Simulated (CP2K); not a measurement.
# C5H12O2 (2,2-dimethoxypropane): a chain of runs

Wanted: a structure relaxation (PM6), then molecular dynamics (PM6) of C5H12O2 (2,2-dimethoxypropane). 

The calculation is run with CP2K 2026.2.

1 further run of the same task is left out (set aside as unsound or not needed).

**The experiment to reproduce.**

From CRC Handbook of Chemistry and Physics, for the gas at 298.15 K: heat of formation -102.7 kcal/mol.

The results are compared with them further down.

## (1) The molecule

C5H12O2 has 19 atoms, charge 0, and is taken as a singlet. SMILES: `COC(C)(C)OC`. The coordinates come from a GFN2-xTB relaxation. This is one conformer, not always the lowest. The run starts from this shape.

Some bond lengths: C1–O2 1.412 Å, O2–C3 1.415 Å, C3–C4 1.533 Å, C3–C5 1.533 Å, C3–O6 1.415 Å, O6–C7 1.412 Å, C1–H8 1.089 Å, C1–H9 1.093 Å, C1–H10 1.095 Å, C4–H11 1.085 Å, C4–H12 1.086 Å, C4–H13 1.086 Å, C5–H14 1.086 Å, C5–H15 1.085 Å, C5–H16 1.086 Å, C7–H17 1.095 Å. Some angles: C1–O2–C3 116.0°, O2–C3–C4 112.9°, O2–C3–C5 105.1°, O2–C3–O6 110.7°, C4–C3–C5 110.3°, C4–C3–O6 105.1°, C5–C3–O6 112.9°, C3–O6–C7 116.0°, O2–C1–H8 106.1°, O2–C1–H9 111.2°.

## (2) A geometry optimisation at PM6 (run 1)

mol.inp

```
&GLOBAL
 PROJECT mol
 RUN_TYPE GEO_OPT
 PRINT_LEVEL LOW
&END GLOBAL

&FORCE_EVAL
 METHOD Quickstep
 &DFT
  &QS
   METHOD PM6
   EPS_DEFAULT 1.0E-10
   &SE
    &COULOMB
     CUTOFF [angstrom] 50
     RC_RANGE [angstrom] 0
    &END COULOMB
    &EXCHANGE
     CUTOFF [angstrom] 50
     RC_RANGE [angstrom] 0
    &END EXCHANGE
   &END SE
  &END QS
  ! cluster boundary conditions
  &POISSON
   PERIODIC NONE
   POISSON_SOLVER ANALYTIC
  &END POISSON
  &SCF
   SCF_GUESS ATOMIC
   EPS_SCF 1.0E-06
   MAX_SCF 150
   ADDED_MOS 4
   &DIAGONALIZATION
    ALGORITHM STANDARD
   &END DIAGONALIZATION
   &MIXING
    METHOD DIRECT_P_MIXING
    ALPHA 0.4
   &END MIXING
  &END SCF
  &PRINT
   &MOMENTS
    PERIODIC F
    REFERENCE COM
    MAX_MOMENT 1
   &END MOMENTS
   &MULLIKEN OFF
   &END MULLIKEN
   &HIRSHFELD OFF
   &END HIRSHFELD
  &END PRINT
 &END DFT
 &SUBSYS
  ! box in angstrom
  &CELL
   ABC 16.8 16.6 16.1
   PERIODIC NONE
  &END CELL
  &COORD
   UNIT bohr
   C      2.4636926    -3.0718254    -0.8203679
   O      1.7275498    -1.2149805     0.9487181
   C      0.2041471     0.7684004     0.0031936
   C      1.4260818     2.1626971    -2.2221667
   C     -0.1637259     2.5706511     2.2404971
   O     -2.1038132    -0.1840215    -0.9531590
   C     -3.6680529    -1.4447523     0.8033415
   H      3.0761151    -4.6981237     0.2823440
   H      0.8820486    -3.6144981    -2.0341768
   H      4.0352645    -2.4136149    -1.9941335
   H      0.3645660     3.8749590    -2.6062347
   H      1.3851504     0.9813537    -3.8998278
   H      3.3664526     2.6439914    -1.7557256
   H     -1.6059271     3.9577668     1.7819172
   H      1.6091585     3.5238668     2.6336546
   H     -0.7189463     1.5141242     3.9102213
   H     -4.7067976    -0.1016673     1.9856297
   H     -5.0062813    -2.5418706    -0.3110489
   H     -2.5667394    -2.7124562     2.0073049
  &END COORD
  &TOPOLOGY
   &CENTER_COORDINATES
   &END CENTER_COORDINATES
  &END TOPOLOGY
 &END SUBSYS
&END FORCE_EVAL

! ionic moves
&MOTION
 &GEO_OPT
  OPTIMIZER LBFGS
  MAX_ITER 100
  MAX_FORCE 4.5E-04
  RMS_FORCE 3.0E-04
 &END GEO_OPT
 ! extra output
 &PRINT
  &TRAJECTORY
   &EACH
    GEO_OPT 1
   &END EACH
  &END TRAJECTORY
  &FORCES ON
   &EACH
    GEO_OPT 1
   &END EACH
  &END FORCES
  &RESTART OFF
  &END RESTART
  &RESTART_HISTORY OFF
  &END RESTART_HISTORY
 &END PRINT
&END MOTION
```

The run is started by

```
$ OMP_NUM_THREADS=1 cp2k.psmp -i mol.inp -o mol.out
```

Log:

```text
CP2K| version string:                                       CP2K version 2026.2
[...]
 GLOBAL| Method name                                                        CP2K
[...]
 GLOBAL| Run type                                                        GEO_OPT
[...]
                             - Atoms:                                         19
[...]
                             - Spherical basis functions:                     40
[...]
 Number of electrons:                                                         44
[...]
     1 P_Mix/Diag. 0.40E+00    0.0     0.76849146       -37.8162257114 -3.78E+01
[...]
  *** SCF run converged in    18 steps ***
[...]
 ENERGY| Total FORCE_EVAL ( QS ) energy [hartree]            -49.948085866133439
[...]
 OPT| Step number                                                              1
[...]
 OPT| Total energy [hartree]                                      -49.9505620792
[...]
 OPT| Step number                                                             15
[...]
 OPT| Total energy [hartree]                                      -49.9524313888
[...]
 OPT| Step number                                                             16
[...]
 OPT| Total energy [hartree]                                      -49.9524369423
[...]
 ***                    GEOMETRY OPTIMIZATION COMPLETED                      ***
[...]
     9 DIIS/Diag.  0.25E-06    0.0     0.00000094       -49.9524369423 -2.66E-12
  *** SCF run converged in     9 steps ***
  Core-core repulsion energy [eV]:                           4881.17380753597627
  Core Hamiltonian energy [eV]:                             -2217.94187692726382
  Two-electron integral energy [eV]:                        -8045.01373363371567
  Electronic energy [eV]:                                   -6240.44874374412211
  Total energy [eV]:                                        -1359.27493620814539
  Atomic reference energy [eV]:                              1354.55600945209153
  Heat of formation [kcal/mol]:                              -108.82104479507881
[...]
 SE_DIPOLE| Moment [Debye]         -0.01098427      -0.03550287       0.00122833
 SE_DIPOLE| Derivative [a.u.]       0.00000000       0.00000000       0.00000000
 ENERGY| Total FORCE_EVAL ( QS ) energy [hartree]            -49.952436942329285
[...]
```

Wall time 3 s (1 thread of Intel Xeon Platinum 8259CL at 2.50GHz (Skylake/Cascade Lake), shared host); peak memory 0.19 GiB.

The path in brief:

| step | energy from the first frame kept (eV) | largest force (eV/Å) |
| --- | --- | --- |
| 1 | 0.0000 | 0.2754 |
| 2 | -0.0103 | 0.2227 |
| 3 | -0.0283 | 0.1887 |
| 4 | -0.0325 | 0.4028 |
| 5 | -0.0371 | 0.1581 |
| 6 | -0.0399 | 0.0854 |
| 7 | -0.0414 | 0.0797 |
| 8 | -0.0436 | 0.1257 |
| 9 | -0.0446 | 0.2047 |
| 10 | -0.0465 | 0.0753 |
| 11 | -0.0477 | 0.0638 |
| 12 | -0.0490 | 0.0943 |
| 13 | -0.0499 | 0.1537 |
| 14 | -0.0507 | 0.0764 |
| 15 | -0.0509 | 0.0308 |
| 16 | -0.0510 | 0.0230 |
| 17 | -0.0510 | 0.0230 |

After the run. Some bond lengths: C1–O2 1.440 Å, O2–C3 1.437 Å, C3–C4 1.522 Å, C3–C5 1.522 Å, C3–O6 1.437 Å, O6–C7 1.440 Å, C1–H8 1.095 Å, C1–H9 1.095 Å, C1–H10 1.094 Å, C4–H11 1.096 Å, C4–H12 1.098 Å, C4–H13 1.095 Å, C5–H14 1.095 Å, C5–H15 1.096 Å, C5–H16 1.098 Å, C7–H17 1.094 Å. Some angles: C1–O2–C3 116.4°, O2–C3–C4 113.6°, O2–C3–C5 103.2°, O2–C3–O6 107.9°, C4–C3–C5 115.4°, C4–C3–O6 103.2°, C5–C3–O6 113.6°, C3–O6–C7 116.5°, O2–C1–H8 103.0°, O2–C1–H9 110.6°.

## (3) Molecular dynamics at PM6 (NVE dynamics) (run 2)

molecule.xyz

```xyz
19

C      9.952769     6.855245     7.615797
O      9.567458     7.870629     8.562043
C      8.779973     8.957934     8.048964
C      9.397863     9.639886     6.836768
C      8.581501     9.848451     9.267475
O      7.556478     8.411085     7.529931
C      6.715425     7.714661     8.469311
H     10.263575     6.024466     8.257925
H      9.102856     6.572431     6.985636
H     10.790991     7.218954     7.014853
H      8.864211    10.563694     6.584485
H      9.345351     8.994560     5.949579
H     10.449071     9.886645     7.020452
H      7.793110    10.587128     9.087504
H      9.503857    10.382021     9.525062
H      8.304120     9.256394    10.149893
H      6.168500     8.442465     9.075298
H      6.033407     7.153882     7.821688
H      7.310932     7.041380     9.095077
```

calc.py

```python
import numpy as np
from ase.io import read
from ase.calculators.cp2k import CP2K
from ase import units
from ase.md.verlet import VelocityVerlet
from ase.md.velocitydistribution import MaxwellBoltzmannDistribution, Stationary, ZeroRotation

atoms = read("molecule.xyz")
atoms.set_cell([16.8, 16.6, 16.2])
atoms.center()
inp = """
&FORCE_EVAL
    METHOD QUICKSTEP
    &DFT
        CHARGE 0
        MULTIPLICITY 1
        &QS
            METHOD PM6
            EPS_DEFAULT 1.0E-10
            &SE
                &COULOMB
                    CUTOFF [angstrom] 50
                    RC_RANGE [angstrom] 0
                &END COULOMB
                &EXCHANGE
                    CUTOFF [angstrom] 50
                    RC_RANGE [angstrom] 0
                &END EXCHANGE
            &END SE
        &END QS
        &POISSON
            PERIODIC NONE
            POISSON_SOLVER ANALYTIC
        &END POISSON
        &SCF
            SCF_GUESS ATOMIC
            EPS_SCF 1.0E-06
            MAX_SCF 150
            ADDED_MOS 4
            &DIAGONALIZATION
                ALGORITHM STANDARD
            &END DIAGONALIZATION
            &MIXING
                METHOD DIRECT_P_MIXING
                ALPHA 0.4
            &END MIXING
        &END SCF
        &PRINT
            &MOMENTS
                PERIODIC F
                REFERENCE COM
                MAX_MOMENT 1
            &END MOMENTS
            &MULLIKEN OFF
            &END MULLIKEN
            &HIRSHFELD OFF
            &END HIRSHFELD
        &END PRINT
    &END DFT
    &SUBSYS
    &END SUBSYS
&END FORCE_EVAL
"""
calc = CP2K(command="cp2k.psmp -s", label="mol", inp=inp, basis_set=None, basis_set_file=None, potential_file=None, pseudo_potential=None, xc=None, cutoff=None, max_scf=None, charge=None, uks=False,
            force_eval_method=None, print_level="LOW", poisson_solver=None, stress_tensor=False)
atoms.calc = calc
MaxwellBoltzmannDistribution(atoms, temperature_K=100, rng=np.random.default_rng(4268))
Stationary(atoms)
ZeroRotation(atoms)
dyn = VelocityVerlet(atoms, timestep=1 * units.fs, trajectory="md.traj")
def report():
    print(f"{dyn.nsteps:4d} {atoms.get_potential_energy():16.6f} {atoms.get_kinetic_energy():10.6f} {atoms.get_temperature():8.1f}")
dyn.attach(report)
print("step   Epot/eV   Ekin/eV   T/K")
dyn.run(50)
```

The run is started by

```
$ OMP_NUM_THREADS=1 python calc.py
```

Log, shortened:

```text
calc.py:67: DeprecationWarning: Use thermalize_momenta
  MaxwellBoltzmannDistribution(atoms, temperature_K=100, rng=np.random.default_rng(4268))
step   Epot/eV   Ekin/eV   T/K
   0     -1359.274936   0.261407    106.4
   1     -1359.247305   0.235483     95.9
   2     -1359.188197   0.179741     73.2
   3     -1359.147809   0.141117     57.5
   4     -1359.152649   0.144563     58.9
   5     -1359.182207   0.171204     69.7
   6     -1359.193025   0.180590     73.5
   7     -1359.163759   0.152831     62.2
   8     -1359.117193   0.109318     44.5
   9     -1359.099031   0.092712     37.8
  10     -1359.132275   0.124278     50.6
  11     -1359.191723   0.180349     73.4
  12     -1359.226914   0.213765     87.0
  13     -1359.211141   0.199463     81.2
  14     -1359.166056   0.157475     64.1
  15     -1359.137704   0.130695     53.2
  16     -1359.149683   0.141273     57.5
  17     -1359.181339   0.170143     69.3
  18     -1359.191102   0.178560     72.7
  19     -1359.158916   0.147832     60.2
  20     -1359.106946   0.098849     40.2
  21     -1359.080077   0.073628     30.0
  22     -1359.102798   0.094921     38.6
  23     -1359.153712   0.142692     58.1
  24     -1359.185953   0.173216     70.5
  25     -1359.173695   0.162264     66.1
  26     -1359.136029   0.127414     51.9
[... 11 lines of this table left out ...]
  38     -1359.120655   0.111900     45.6
  39     -1359.103303   0.095806     39.0
  40     -1359.119268   0.110645     45.1
  41     -1359.151933   0.141045     57.4
  42     -1359.167310   0.155205     63.2
  43     -1359.147091   0.135938     55.4
  44     -1359.105820   0.096962     39.5
  45     -1359.078132   0.070773     28.8
  46     -1359.086405   0.078240     31.9
  47     -1359.118650   0.108209     44.1
  48     -1359.141105   0.129314     52.7
  49     -1359.133512   0.122605     49.9
  50     -1359.108630   0.099749     40.6
```

mol.out, shortened:

```text
CP2K| version string:                                       CP2K version 2026.2
[...]
 GLOBAL| Method name                                                        CP2K
[...]
 GLOBAL| Run type                                                   ENERGY_FORCE
[...]
 SE_DIPOLE| Moment [Debye]          0.04941542       0.01852540       0.05484644
 SE_DIPOLE| Derivative [a.u.]       0.00000000       0.00000000       0.00000000
 ENERGY| Total FORCE_EVAL ( QS ) energy [hartree]            -49.945972562911251
[...]
 Number of electrons:                                                         44
[...]
     1 P_Mix/Diag. 0.40E+00    0.0     0.00162046       -49.9471632788 -4.99E+01
[...]
     8 DIIS/Diag.  0.22E-06    0.0     0.00000080       -49.9471942327 -2.68E-11
  *** SCF run converged in
```

Run time: 6 s. Hardware: 1 thread of Intel Xeon Platinum 8259CL at 2.50GHz (Skylake/Cascade Lake), shared host; peak memory 0.19 GiB.

The path in brief:

| step | potential energy change (eV) | largest force (eV/Å) | temperature (K) |
| --- | --- | --- | --- |
| 0 | 0.0000 | 0.0230 | 106 |
| 3 | 0.1271 | 1.3228 | 57 |
| 6 | 0.0819 | 1.1639 | 74 |
| 9 | 0.1759 | 1.4242 | 38 |
| 12 | 0.0480 | 0.8991 | 87 |
| 15 | 0.1372 | 1.3169 | 53 |
| 18 | 0.0838 | 1.0165 | 73 |
| 21 | 0.1949 | 1.4161 | 30 |
| 24 | 0.0890 | 0.8393 | 71 |
| 27 | 0.1602 | 1.2883 | 44 |
| 30 | 0.0972 | 0.8823 | 67 |
| 33 | 0.2004 | 1.6544 | 28 |
| 36 | 0.1131 | 0.8019 | 61 |
| 39 | 0.1716 | 1.3048 | 39 |
| 42 | 0.1076 | 0.7907 | 63 |
| 45 | 0.1968 | 1.3174 | 29 |
| 48 | 0.1338 | 0.9737 | 53 |
| 50 | 0.1663 | 1.1883 | 41 |

## (4) What came out

| quantity | value |
| --- | --- |
| run 1, PM6: total energy at the end | -49.95244 Eh |
| run 1, PM6: dipole moment | 0.04 D |
| run 1, PM6: heat of formation | -108.8 kcal/mol |
| run 2, PM6: potential energy of the last frame | -49.94633 Eh |

In words: The optimisation (run 1, PM6) took 16 steps. At PM6: The measured heat of formation at 298 K is -102.7 kcal/mol (CRC Handbook of Chemistry and Physics); the method is off by -6.1 kcal/mol. The run spans only 50 fs, so it is not equilibrated: the temperature averages 48 K over its second half, against 106 K at the start, as kinetic energy flows into the vibrations of a start near a minimum.
